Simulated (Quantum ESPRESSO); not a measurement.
## Ti2Rh under changes of volume

One of the cells (15.239 Å³/atom); the others are scaled copies at fixed shape and fractional positions:

```
Rh Ti
1.0
    -1.52600    1.52600    4.90797
     1.52600   -1.52600    4.90797
     1.52600    1.52600   -4.90797
Rh Ti
1 2
Direct
  0.00000 0.00000 0.00000
  0.33842 0.33842 0.00000
  0.66158 0.66158 0.00000
```

The cell comes from a database or a generator and needn't be the stable form of this composition.

| Quantity | Value |
| --- | --- |
| Program | Quantum ESPRESSO 7.5 |
| Functional | LDA |
| Potentials or basis | GBRV 1.5 LDA |
| Cutoff | 612 eV |
| Density cutoff | 4898 eV |
| k mesh | 12 × 12 × 12 |
| Occupations | fermi-dirac, width 0.05 eV |
| Spin | no spin polarisation |

```csv
volume (Å³/atom),energy over the lowest point (meV/atom),pressure (GPa),largest force (eV/Å)
14.324,0.00,1.8,0.187
14.629,0.47,-2.3,0.100
14.934,8.30,-5.9,0.022
15.239,22.72,-9.2,0.048
15.543,43.04,-12.1,0.110
15.848,68.63,-14.7,0.167
16.153,?,?,?
```

Problem. What does the run at 16.153 Å³/atom give?

Solution. Energy over the lowest point 98.93 meV/atom; pressure -17.1 GPa; largest force 0.217 eV/Å.

Worked out: A Birch-Murnaghan fit of order 3 (a polynomial in V^(-2/3)) to the other rows has its minimum at 14.46 Å³/atom with B0 = V·E''(V) = 196 GPa and B' = 4.3 at fixed shape and positions, which overstates the stiffness. It gives 98.99 meV/atom at 16.153 Å³/atom, against the run's 98.93, and -dE/dV = -17.1 GPa, against -17.1.

Energies are extrapolated to zero smearing.

Timing: 7 timed runs behind this (LDA single point; inputs of 3 atoms) needed 4 to 4.7 min of wall time each (median 4.4 min), on 2 MPI ranks of Arm Neoverse V1. Launch command: `OMP_NUM_THREADS=1 mpirun -n 2 pw.x -nk 2 -in pw.in > pw.out`. The hosts were shared, so the times are rough.
